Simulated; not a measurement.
**LuGe3O: a trial structure relaxed**

The task: take a trial cell of LuGe3O to zero force and stress.

Program: an electronic-structure code. Level of theory: DFT PBE, scalar-relativistic, plane waves, PAW. These are calculated values, not measurements.

### Step 1. The starting structure

The structure is tetragonal, space group P4mm (No. 99). Conventional cell: a = 4.023 Å, b = 4.023 Å, c = 5.420 Å, α = 90.00°, β = 90.00°, γ = 90.00°. Around Lu (site symmetry 4mm) lie 12 Ge at 2.93 to 3.44 Å and 4 O at 3.25 Å. Ge (site symmetry 2mm) is surrounded by 2 O at 2.36 Å. Ge (site symmetry 4mm) has 1 O at 2.27 Å as nearest neighbours. O (site symmetry 4mm) is surrounded by 6 Ge at 2.27 to 3.15 Å and 4 Lu at 3.25 Å.

As a file:

```xyz
5
Lattice="4.0229 0.0000 0.0000 0.0000 4.0229 0.0000 0.0000 0.0000 5.4200" Properties=species:S:1:pos:R:3 pbc="T T T"
Lu    2.0115    2.0115    3.9120
Ge    2.0115    0.0000    1.2886
Ge    0.0000    2.0115    1.2886
Ge    0.0000    0.0000    3.2102
O     0.0000    0.0000    0.0587
```

The cell is invented: species swapped into a database cell of CeSiPt3 (P4mm, No. 99), with Lu on the Ce sites, O on the Si sites and Ge on the Pt sites. The dimensions are guesses.

### Step 2. The guess as it stands, on a coarse mesh

The input, input.yaml:

```yaml
crystal:
  lattice:
    - [4.02294393, 0.0, 0.0]
    - [0.0, 4.02294393, 0.0]
    - [0.0, 0.0, 5.41996977]
  atoms:
    - { symbol: Lu, position: [0.5, 0.5, 0.72177708] }
    - { symbol: Ge, position: [0.5, 0.0, 0.2377544] }
    - { symbol: Ge, position: [0.0, 0.5, 0.2377544] }
    - { symbol: Ge, position: [0.0, 0.0, 0.59229296] }
    - { symbol: O, position: [0.0, 0.0, 0.01082112] }
basis:
  ecutwfc: 420
kpoints:
  mp_grid: { grid: [4, 4, 4] }
hamiltonian:
  xc: pbe
scf:
  occupations: { method: gaussian, width: 0.1 }
  lower_state_search: "off"
output:
  forces: true
  stress: true
  eigenvalues: true
```

Command:

```bash
> dft run input.yaml --threads 1 --pin off --max-ram 2560MiB --backend cpu --events-out ev --progress --plain --runs-dir out
```

Log (excerpt; [...] marks lines left out):

```text
[...]
SCF converged after 10 iterations
Free energy (F): -28183.180634 eV
[...]
E sigma→0 (E₀):  -28183.171136 eV
Entropy (-TS):   -0.018997 eV (-3.799 meV/atom)
Fermi energy:    12.757829 eV
[...]
--- Forces (eV/Å), atoms counted from 1 ---
  atom   1  Lu     0.00000000     0.00000000     0.29272684
  atom   2  Ge     0.00000000     0.00000000    -0.30418075
  atom   3  Ge     0.00000000     0.00000000    -0.30418075
  atom   4  Ge    -0.00000000     0.00000000     1.10394671
  atom   5  O      0.00000000     0.00000000    -0.78817858
[...]
--- Stress (GPa, compression-positive) ---
        4.703475       0.000000      -0.000000
        0.000000       4.703475       0.000000
       -0.000000       0.000000       2.001621
  P = ⅓ Tr σ = 3.8029 GPa (38.029 kbar)
--- Band table (eV; the first three rows and the last of 18) ---
[...]
```

It took 8.8 s on 1 thread of Arm Neoverse V1, shared host; peak memory 0.34 GiB.

The probe gives pressure 3.8 GPa, largest force 1.10 eV/Å, gap on this mesh none (metal). A cheap, loose relaxation comes first.

[end of part 1 of 3]
